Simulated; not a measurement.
**AsH₆InO₃: single points with varied inputs**

Aim: run AsH₆InO₃ under a spread of inputs, and see what each costs and gives.

Computed with an electronic-structure code, Gaussian basis. Level: the settings change from run to run.

1 further run of the same task is left out (it didn't finish).

### 1 The relaxed structure

The structure was relaxed beforehand with PBE0-D4 in a triple-zeta def2 set. In takes a core potential in def2 sets; no spin-orbit term is included.

SMILES `[OH][In-]([OH])([OH])[AsH3+]`, 11 atoms, charge 0, spin multiplicity 1.

Atoms are counted from 1 here; the program's logs count them from 0.

Bond lengths: O1–In2 1.993 Å, O1–H6 0.960 Å, In2–O3 1.993 Å, In2–O4 1.993 Å, In2–As5 2.871 Å, O3–H7 0.960 Å, O4–H8 0.960 Å, As5–H9 1.508 Å, As5–H10 1.508 Å, As5–H11 1.508 Å. Angles: In2–O1–H6 111.8°, O1–In2–O3 119.0°, O1–In2–O4 119.0°, O1–In2–As5 95.8°, O3–In2–O4 119.0°, O3–In2–As5 95.9°, O4–In2–As5 95.9°, In2–O3–H7 111.7°, In2–O4–H8 111.8°, In2–As5–H9 120.1°, In2–As5–H10 120.0°, In2–As5–H11 120.0°, H9–As5–H10 97.1°, H9–As5–H11 97.1°, H10–As5–H11 97.1°.

### 2 B2GP-PLYP/ANO-RCC-VTZP

Options: charge +1, multiplicity 2, a point charge of 1.00 e beside it, the search for lower states set to off.

Contents of in.yaml:

```yaml
crystal:
  periodic: [false, false, false]
  atoms:
    - {symbol: O, position_ang: [-1.876742, 0.298258, 1.374190]}
    - {symbol: In, position_ang: [-0.070962, -0.439294, 0.963367]}
    - {symbol: O, position_ang: [1.536158, 0.461646, 1.724610]}
    - {symbol: O, position_ang: [0.083169, -2.328643, 0.346807]}
    - {symbol: As, position_ang: [0.138343, 0.739261, -1.646693]}
    - {symbol: H, position_ang: [-1.833853, 1.003091, 2.024684]}
    - {symbol: H, position_ang: [2.268135, -0.149900, 1.834524]}
    - {symbol: H, position_ang: [-0.757376, -2.789669, 0.398862]}
    - {symbol: H, position_ang: [1.351194, 0.471839, -2.502212]}
    - {symbol: H, position_ang: [0.128177, 2.239441, -1.800815]}
    - {symbol: H, position_ang: [-0.900944, 0.436870, -2.696822]}
basis:
  gaussian: {orbitals: ANO-RCC-VTZP, point_charges: [{charge: 1.00, position_ang: [5.814, 0.435, -0.048]}]}
total_charge: 1
magnetization: {spin_polarized: true, initial_magnetization: 1}
hamiltonian: {xc: {name: B2GP-PLYP}}
scf: {lower_state_search: off}
output: {forces: true}
```

Command:

```
> dft run in.yaml --threads 2 --pin off --events-out ev --progress --plain --max-ram 32768MiB --backend cpu
```

Log:

```text
Functional definition: B2GP-PLYP
  name "B2GP-PLYP"
  cite "Karton, Tarnopolsky, Lamère, Schatz & Martin, J. Phys. Chem. A 112, 12868 (2008) doi:10.1021/jp801805p"
  cite "Becke, Phys. Rev. A 38, 3098 (1988) doi:10.1103/PhysRevA.38.3098"
  cite "Lee, Yang & Parr, Phys. Rev. B 37, 785 (1988) doi:10.1103/PhysRevB.37.785"
  parameter a = 0.65
  parameter c = 0.36
  exchange = (1 - a)*b88_x + a*exact_x
  correlation = (1 - c)*lyp_c + c*(mp2_os + mp2_ss)
these checks for a lower state are left out or cut short: starts, cluster_reference, orbital_swaps, neighbouring_geometries, increment
1879 factors; integrals over basis functions are off by at most 1.2e-3 eV
mean field evaluation 1: about -227702.8798 eV, gradient 7.7e1 eV
mean field evaluation 2: about -227702.9647 eV, gradient 7.7e1 eV
mean field evaluation 4: about -227722.2800 eV, gradient 1.6e1 eV
mean field evaluation 8: about -227723.8504 eV, gradient 2.2e0 eV
mean field evaluation 16: about -227724.8279 eV, gradient 3.3e-1 eV
mean field -227724.83410384 eV, -8368.7332958796 hartree, gradient 2.4e-6 eV, S^2 0.756427; 0 other end points of the search recorded, 0 dependent functions left out
30 core orbitals not correlated: weight in the atoms' cores, before any rotation towards them, 1.000 or more for the frozen orbitals, at most 0.000 for the correlated occupied ones
reference -227724.83428020 eV, -8368.7333023606 hartree; 26, 25 occupied and 229, 230 virtual orbitals, 1879 factors
second order -43.36316824 eV of doubles, -0.00000000 eV of singles
the calculation of the forces begins
Total energy: -227740.44502076 eV, -8369.3069864951 hartree
Relativity: scalar
Atom 0 at    -1.876742     0.298258     1.374190 Å, force    -2.007032     0.552778     0.050184 eV/Å
Atom 1 at    -0.070962    -0.439294     0.963367 Å, force     3.461915    -1.935771    -1.419389 eV/Å
Atom 2 at     1.536158     0.461646     1.724610 Å, force    -0.361882     0.133608    -0.264736 eV/Å
Atom 3 at     0.083169    -2.328643     0.346807 Å, force    -0.216939     0.856424     0.342836 eV/Å
Atom 4 at     0.138343     0.739261    -1.646693 Å, force    -0.365944     0.532629    -0.774589 eV/Å
Atom 5 at    -1.833853     1.003091     2.024684 Å, force    -0.496258     0.853977     0.788139 eV/Å
Atom 6 at     2.268135    -0.149900     1.834524 Å, force    -0.193037    -0.167378     0.252270 eV/Å
Atom 7 at    -0.757376    -2.789669     0.398862 Å, force    -0.070905    -0.339417    -0.054104 eV/Å
Atom 8 at     1.351194     0.471839    -2.502212 Å, force    -0.175442    -0.140028     0.462681 eV/Å
Atom 9 at     0.128177     2.239441    -1.800815 Å, force     0.004508    -0.307028     0.217487 eV/Å
Atom 10 at    -0.900944     0.436870    -2.696822 Å, force     0.158358    -0.072424     0.384045 eV/Å
Dipole moment:    -1.207225     0.493358     0.009779 e Å
Checks for a lower state left out: starts, cluster_reference, orbital_swaps, neighbouring_geometries, increment
```

It took 5 min on 2 threads, shared host; peak memory 2.3 GiB.

Largest force 4.213 eV/Å, ⟨S²⟩ 0.756.

### 3 B3LYP5/ANO-RCC-VTZP

Changes to in.yaml since step 2:

```diff
@@ -15,7 +15,4 @@
 basis:
-  gaussian: {orbitals: ANO-RCC-VTZP, point_charges: [{charge: 1.00, position_ang: [5.814, 0.435, -0.048]}]}
-total_charge: 1
-magnetization: {spin_polarized: true, initial_magnetization: 1}
-hamiltonian: {xc: {name: B2GP-PLYP}}
-scf: {lower_state_search: off}
+  gaussian: {orbitals: ANO-RCC-VTZP}
+hamiltonian: {xc: {name: B3LYP5}}
 output: {forces: true}
```

Launched as before.

Log:

```text
Functional definition: B3LYP5
  name "B3LYP5"
  cite "Stephens, Devlin, Chabalowski & Frisch, J. Phys. Chem. 98, 11623 (1994) doi:10.1021/j100096a001"
  cite "Becke, Phys. Rev. A 38, 3098 (1988) doi:10.1103/PhysRevA.38.3098"
  cite "Lee, Yang & Parr, Phys. Rev. B 37, 785 (1988) doi:10.1103/PhysRevB.37.785"
  cite "Vosko, Wilk & Nusair, Can. J. Phys. 58, 1200 (1980) doi:10.1139/p80-159"
  parameter a0 = 0.2
  parameter ax = 0.72
  parameter ac = 0.81
  exchange = (1 - a0 - ax)*slater_x + ax*b88_x + a0*exact_x
  correlation = (1 - ac)*vwn5_c + ac*lyp_c
2225 factors; their error is unknown
mean field evaluation 1: about -227766.3538 eV, gradient 1.1e2 eV
mean field evaluation 2: about -227638.6750 eV, gradient 2.5e2 eV
mean field evaluation 4: about -227785.7833 eV, gradient 1.1e1 eV
mean field evaluation 8: about -227786.0170 eV, gradient 1.9e-1 eV
mean field evaluation 16: about -227786.2647 eV, gradient 2.7e-4 eV
mean field -227786.26467646 eV, -8370.9908277842 hartree, gradient 2.3e-5 eV, S^2 0.000000; 0 other end points of the search recorded, 0 dependent functions left out
the calculation of the forces begins
reference -227786.26505885 eV, -8370.9908418368 hartree; 56, 56 occupied and 229, 229 virtual orbitals, 2225 factors
Total energy: -227786.26505885 eV, -8370.9908418368 hartree
Relativity: scalar
Atom 0 at    -1.876742     0.298258     1.374190 Å, force    -0.253303     0.084055     0.043880 eV/Å
Atom 1 at    -0.070962    -0.439294     0.963367 Å, force    -0.002232    -0.024009     0.056544 eV/Å
Atom 2 at     1.536158     0.461646     1.724610 Å, force     0.205528     0.137422     0.105361 eV/Å
Atom 3 at     0.083169    -2.328643     0.346807 Å, force     0.041863    -0.253486    -0.084565 eV/Å
Atom 4 at     0.138343     0.739261    -1.646693 Å, force     0.010414     0.058833    -0.130064 eV/Å
Atom 5 at    -1.833853     1.003091     2.024684 Å, force    -0.065800     0.070592     0.059869 eV/Å
Atom 6 at     2.268135    -0.149900     1.834524 Å, force     0.104918    -0.004440     0.039178 eV/Å
Atom 7 at    -0.757376    -2.789669     0.398862 Å, force    -0.047253    -0.102265    -0.016653 eV/Å
Atom 8 at     1.351194     0.471839    -2.502212 Å, force    -0.011549     0.018199    -0.022239 eV/Å
Atom 9 at     0.128177     2.239441    -1.800815 Å, force     0.002927    -0.002891    -0.030873 eV/Å
Atom 10 at    -0.900944     0.436870    -2.696822 Å, force     0.014487     0.017988    -0.020437 eV/Å
Dipole moment:     0.044430     0.251831    -0.558151 e Å
```

Run time: 43 s. Hardware: 2 threads, shared host; peak memory 1.8 GiB.

Largest force 0.270 eV/Å, dipole 2.95 D.

### 4 wB97X/x2c-TZVPPall

Options: relativity set to scalar.

Changes to in.yaml since step 3:

```diff
@@ -15,4 +15,4 @@
 basis:
-  gaussian: {orbitals: ANO-RCC-VTZP}
-hamiltonian: {xc: {name: B3LYP5}}
+  gaussian: {orbitals: x2c-TZVPPall}
+hamiltonian: {xc: {name: wB97X}, pseudopotentials: {relativity: scalar}}
 output: {forces: true}
```

Launched as before.

Log:

```text
Functional definition: wB97X
  name "wB97X"
  cite "Chai & Head-Gordon, J. Chem. Phys. 128, 084106 (2008) doi:10.1063/1.2834918"
  cite "Becke, J. Chem. Phys. 107, 8554 (1997) doi:10.1063/1.475007"
  parameter omega = 0.3/bohr
  parameter cx = 0.157706
  parameter cx1 = 0.726479
  parameter cx2 = 1.04760
  parameter cx3 = -5.70635
  parameter cx4 = 13.2794
  parameter css1 = -4.33879
  parameter css2 = 18.2308
  parameter css3 = -31.7430
  parameter css4 = 17.2901
  parameter cos1 = 2.37031
  parameter cos2 = -11.3995
  parameter cos3 = 6.58405
  parameter cos4 = -3.78132
  # The coefficients of nought are those of the uniform gas.
  exchange = spin_sum(e_x_unif_sr(omega)*poly(b97_u_x, 1 - cx, cx1, cx2, cx3, cx4)) + cx*exact_x_sr(omega)
      + exact_x_lr(omega)
  correlation = spin_sum(e_c_pw_same_spin*poly(b97_u_same, 1, css1, css2, css3, css4))
      + integral(e_c_pw_opposite_spin*poly(b97_u_opposite, 1, cos1, cos2, cos3, cos4))
1863 factors; their error is unknown
347 factors; integrals over basis functions are off by at most 6.6e-6 eV
mean field evaluation 1: about -227788.9806 eV, gradient 9.3e1 eV
mean field evaluation 2: about -227779.5575 eV, gradient 1.2e2 eV
mean field evaluation 4: about -227803.4168 eV, gradient 2.7e0 eV
mean field evaluation 8: about -227803.4249 eV, gradient 6.4e-2 eV
mean field evaluation 16: about -227803.7845 eV, gradient 9.5e-5 eV
mean field -227803.78450468 eV, -8371.6346695960 hartree, gradient 4.2e-5 eV, S^2 0.000000; 0 other end points of the search recorded, 0 dependent functions left out
the calculation of the forces begins
reference -227803.78446282 eV, -8371.6346680577 hartree; 56, 56 occupied and 229, 229 virtual orbitals, 1863 factors
Total energy: -227803.78446282 eV, -8371.6346680577 hartree
Relativity: scalar
Atom 0 at    -1.876742     0.298258     1.374190 Å, force     0.012142     0.163068     0.154562 eV/Å
Atom 1 at    -0.070962    -0.439294     0.963367 Å, force     0.003193     0.006995    -0.011638 eV/Å
Atom 2 at     1.536158     0.461646     1.724610 Å, force     0.168833    -0.148165     0.026240 eV/Å
Atom 3 at     0.083169    -2.328643     0.346807 Å, force    -0.197640    -0.106914     0.015778 eV/Å
Atom 4 at     0.138343     0.739261    -1.646693 Å, force     0.015679     0.089094    -0.197363 eV/Å
Atom 5 at    -1.833853     1.003091     2.024684 Å, force    -0.070995    -0.115820    -0.114274 eV/Å
Atom 6 at     2.268135    -0.149900     1.834524 Å, force    -0.092025     0.154155     0.005899 eV/Å
Atom 7 at    -0.757376    -2.789669     0.398862 Å, force     0.172888     0.025902    -0.030710 eV/Å
Atom 8 at     1.351194     0.471839    -2.502212 Å, force    -0.109176     0.030265     0.066251 eV/Å
Atom 9 at     0.128177     2.239441    -1.800815 Å, force     0.001903    -0.131016     0.001957 eV/Å
Atom 10 at    -0.900944     0.436870    -2.696822 Å, force     0.095196     0.032437     0.083298 eV/Å
Dipole moment:     0.044033     0.249674    -0.553373 e Å
```

It took 34 s on 2 threads, shared host; peak memory 1.5 GiB.

Largest force 0.226 eV/Å, dipole 2.92 D.

### 5 PBE-QIDH/def2-mTZVP

Options: relativity set to scalar.

Changes to in.yaml since step 4:

```diff
@@ -15,4 +15,3 @@
 basis:
-  gaussian: {orbitals: x2c-TZVPPall}
-hamiltonian: {xc: {name: wB97X}, pseudopotentials: {relativity: scalar}}
-output: {forces: true}
+  gaussian: {orbitals: def2-mTZVP}
+hamiltonian: {xc: {name: PBE-QIDH}, pseudopotentials: {relativity: scalar}}
```

Same command.

Log:

```text
Functional definition: PBE-QIDH
  name "PBE-QIDH"
  cite "Brémond, Sancho-García, Pérez-Jiménez & Adamo, J. Chem. Phys. 141, 031101 (2014) doi:10.1063/1.4890314"
  cite "Perdew, Burke & Ernzerhof, Phys. Rev. Lett. 77, 3865 (1996) doi:10.1103/PhysRevLett.77.3865"
  parameter a = 3^(-1/3)
  parameter c = 1/3
  exchange = (1 - a)*pbe_x + a*exact_x
  correlation = (1 - c)*pbe_c + c*(mp2_os + mp2_ss)
1660 factors; integrals over basis functions are off by at most 1.1e-3 eV
mean field evaluation 1: about -72737.1926 eV, gradient 7.9e1 eV
mean field evaluation 2: about -72737.2433 eV, gradient 7.9e1 eV
mean field evaluation 4: about -72748.1881 eV, gradient 3.5e0 eV
mean field evaluation 8: about -72748.2359 eV, gradient 2.7e-1 eV
mean field evaluation 16: about -72748.2362 eV, gradient 3.4e-4 eV
mean field -72748.23619994 eV, -2673.4483698223 hartree, gradient 8.0e-6 eV, S^2 0.000000; 0 other end points of the search recorded, 0 dependent functions left out
16 core orbitals not correlated: weight in the atoms' cores, before any rotation towards them, 1.000 or more for the frozen orbitals, at most 0.000 for the correlated occupied ones
reference -72748.23622450 eV, -2673.4483707249 hartree; 26, 26 occupied and 120, 120 virtual orbitals, 1660 factors
second order -30.13506313 eV of doubles, -0.00000000 eV of singles
Total energy: -72758.28124555 eV, -2673.8175184395 hartree
Relativity: scalar
```

It took 11 s on 2 threads, shared host.

### 6 revPBE0/def2-SVP

Changes to in.yaml since step 5:

```diff
@@ -15,3 +15,4 @@
 basis:
-  gaussian: {orbitals: def2-mTZVP}
-hamiltonian: {xc: {name: PBE-QIDH}, pseudopotentials: {relativity: scalar}}
+  gaussian: {orbitals: def2-SVP}
+hamiltonian: {xc: {name: revPBE0}}
+output: {forces: true}
```

The command is unchanged.

Log:

```text
Functional definition: revPBE0
  name "revPBE0"
  cite "Zhang & Yang, Phys. Rev. Lett. 80, 890 (1998) doi:10.1103/PhysRevLett.80.890"
  cite "Adamo & Barone, J. Chem. Phys. 110, 6158 (1999) doi:10.1063/1.478522"
  cite "Perdew, Burke & Ernzerhof, Phys. Rev. Lett. 77, 3865 (1996) doi:10.1103/PhysRevLett.77.3865"
  parameter a = 0.25
  parameter kappa = 1.245
  parameter beta = 0.06672455060314922
  exchange = (1 - a)*pbe_x(kappa = kappa, mu = beta*pi^2/3) + a*exact_x
  correlation = pbe_c(beta = beta)
1351 factors; integrals over basis functions are off by at most 1.1e-3 eV
mean field evaluation 1: about -72221.4868 eV, gradient 8.8e1 eV
mean field evaluation 2: about -72161.0843 eV, gradient 1.9e2 eV
mean field evaluation 4: about -72235.6355 eV, gradient 4.9e0 eV
mean field evaluation 8: about -72235.8259 eV, gradient 2.3e-1 eV
mean field evaluation 16: about -72235.8262 eV, gradient 3.1e-4 eV
mean field -72235.82617920 eV, -2654.6176488842 hartree, gradient 6.8e-6 eV, S^2 0.000000; 0 other end points of the search recorded, 0 dependent functions left out
the calculation of the forces begins
reference -72235.82623062 eV, -2654.6176507737 hartree; 42, 42 occupied and 88, 88 virtual orbitals, 1351 factors
Total energy: -72235.82623062 eV, -2654.6176507737 hartree
Atom 0 at    -1.876742     0.298258     1.374190 Å, force    -0.436390     0.017694    -0.050513 eV/Å
Atom 1 at    -0.070962    -0.439294     0.963367 Å, force    -0.002818    -0.028359     0.066308 eV/Å
Atom 2 at     1.536158     0.461646     1.724610 Å, force     0.216146     0.348128     0.152507 eV/Å
Atom 3 at     0.083169    -2.328643     0.346807 Å, force     0.224155    -0.342782    -0.159406 eV/Å
Atom 4 at     0.138343     0.739261    -1.646693 Å, force     0.003373     0.019418    -0.042846 eV/Å
Atom 5 at    -1.833853     1.003091     2.024684 Å, force     0.021106     0.148441     0.138421 eV/Å
Atom 6 at     2.268135    -0.149900     1.834524 Å, force     0.146993    -0.136959     0.018702 eV/Å
Atom 7 at    -0.757376    -2.789669     0.398862 Å, force    -0.183555    -0.088115     0.014993 eV/Å
Atom 8 at     1.351194     0.471839    -2.502212 Å, force     0.068952    -0.011244    -0.055257 eV/Å
Atom 9 at     0.128177     2.239441    -1.800815 Å, force     0.000274     0.087754    -0.016201 eV/Å
Atom 10 at    -0.900944     0.436870    -2.696822 Å, force    -0.058236    -0.013974    -0.066708 eV/Å
Dipole moment:     0.045948     0.260658    -0.577680 e Å
```

Wall time 7 s (2 threads, shared host).

Largest force 0.440 eV/Å, dipole 3.05 D.

### 7 wB97M-V/def2-TZVPD

Set apart from the defaults: atoms shaken by 0.08 Å, a point charge of -1.00 e beside it.

Contents of in.yaml:

```yaml
crystal:
  periodic: [false, false, false]
  atoms:
    - {symbol: O, position_ang: [-1.954547, 0.252983, 1.290509]}
    - {symbol: In, position_ang: [-0.090235, -0.363087, 1.027970]}
    - {symbol: O, position_ang: [1.421065, 0.565411, 1.862866]}
    - {symbol: O, position_ang: [0.055342, -2.292772, 0.367880]}
    - {symbol: As, position_ang: [0.197943, 0.829926, -1.665435]}
    - {symbol: H, position_ang: [-1.825672, 1.098747, 2.145553]}
    - {symbol: H, position_ang: [2.327372, -0.200858, 1.796915]}
    - {symbol: H, position_ang: [-0.687780, -2.685540, 0.266861]}
    - {symbol: H, position_ang: [1.353226, 0.528265, -2.590142]}
    - {symbol: H, position_ang: [0.083221, 2.237796, -1.972570]}
    - {symbol: H, position_ang: [-0.852618, 0.408403, -2.761702]}
basis:
  gaussian: {orbitals: def2-TZVPD, point_charges: [{charge: -1.00, position_ang: [5.692, -0.844, -0.638]}]}
hamiltonian: {xc: {name: wB97M-V}}
output: {forces: true}
```

The command is unchanged.

Log:

```text
Functional definition: wB97M-V
  name "wB97M-V"
  cite "Mardirossian & Head-Gordon, J. Chem. Phys. 144, 214110 (2016) doi:10.1063/1.4952647"
  cite "Becke, J. Chem. Phys. 107, 8554 (1997) doi:10.1063/1.475007"
  cite "Vydrov & Van Voorhis, J. Chem. Phys. 133, 244103 (2010) doi:10.1063/1.3521275"
  # Of w^i u^j: cxij and so on, Table III.
  parameter omega = 0.3/bohr
  parameter cx = 0.15
  parameter cx01 = 1.007
  parameter cx10 = 0.259
  parameter css00 = 0.443
  parameter css04 = -1.437
  parameter css10 = -4.535
  parameter css20 = -3.390
  parameter css43 = 4.278
  parameter cos00 = 1.000
  parameter cos10 = 1.358
  parameter cos20 = 2.924
  parameter cos21 = -8.812
  parameter cos60 = -1.390
  parameter cos61 = 9.142
  parameter b = 6.0
  parameter c = 0.01
  gx(w, u) = 1 - cx + cx01*u + cx10*w
  gss(w, u) = css00 + css04*u^4 + css10*w + css20*w^2 + css43*w^4*u^3
  gos(w, u) = cos00 + cos10*w + (cos20 + cos21*u)*w^2 + (cos60 + cos61*u)*w^6
  exchange = spin_sum(e_x_unif_sr(omega)*gx(b97_w, b97_u_x)) + cx*exact_x_sr(omega) + exact_x_lr(omega)
  correlation = spin_sum(e_c_pw_mod_same_spin*gss(b97_w, b97_u_same))
      + integral(e_c_pw_mod_opposite_spin*gos(b97_w_opposite, b97_u_opposite)) + vv10(b, c)
1754 factors; their error is unknown
570 factors; integrals over basis functions are off by at most 1.0e-5 eV
mean field evaluation 1: about -72234.0391 eV, gradient 9.1e1 eV
mean field evaluation 2: about -72219.7505 eV, gradient 1.3e2 eV
mean field evaluation 4: about -72248.8506 eV, gradient 5.1e0 eV
mean field evaluation 8: about -72248.8980 eV, gradient 1.4e-1 eV
mean field evaluation 16: about -72249.0624 eV, gradient 7.8e-4 eV
mean field -72249.06244033 eV, -2655.1040725086 hartree, gradient 8.2e-5 eV, S^2 0.000000; 0 other end points of the search recorded, 0 dependent functions left out
the calculation of the forces begins
reference -72249.06252231 eV, -2655.1040755212 hartree; 42, 42 occupied and 242, 242 virtual orbitals, 1754 factors
Total energy: -72249.06252231 eV, -2655.1040755212 hartree
Atom 0 at    -1.954547     0.252983     1.290509 Å, force     0.108789     4.344970     4.310224 eV/Å
Atom 1 at    -0.090235    -0.363087     1.027970 Å, force     0.341205    -1.349831    -0.826327 eV/Å
Atom 2 at     1.421065     0.565411     1.862866 Å, force     4.509034    -3.496319     0.005014 eV/Å
Atom 3 at     0.055342    -2.292772     0.367880 Å, force     7.769846     4.945947     1.343530 eV/Å
Atom 4 at     0.197943     0.829926    -1.665435 Å, force    -0.530435    -1.761410    -0.889380 eV/Å
Atom 5 at    -1.825672     1.098747     2.145553 Å, force    -0.755973    -3.999482    -4.105625 eV/Å
Atom 6 at     2.327372    -0.200858     1.796915 Å, force    -4.064646     3.729371     0.231329 eV/Å
Atom 7 at    -0.687780    -2.685540     0.266861 Å, force    -7.885402    -4.127754    -1.054798 eV/Å
Atom 8 at     1.353226     0.528265    -2.590142 Å, force     0.046651     0.084933     0.267905 eV/Å
Atom 9 at     0.083221     2.237796    -1.972570 Å, force    -0.021703     1.347734    -0.195899 eV/Å
Atom 10 at    -0.852618     0.408403    -2.761702 Å, force     0.580121     0.241662     0.898314 eV/Å
Dipole moment:     0.487795     0.311123    -0.510798 e Å
```

Wall time 50 s (2 threads, shared host); peak memory 1.5 GiB.

Largest force 9.308 eV/Å, dipole 3.71 D.

[end of part 1 of 2]
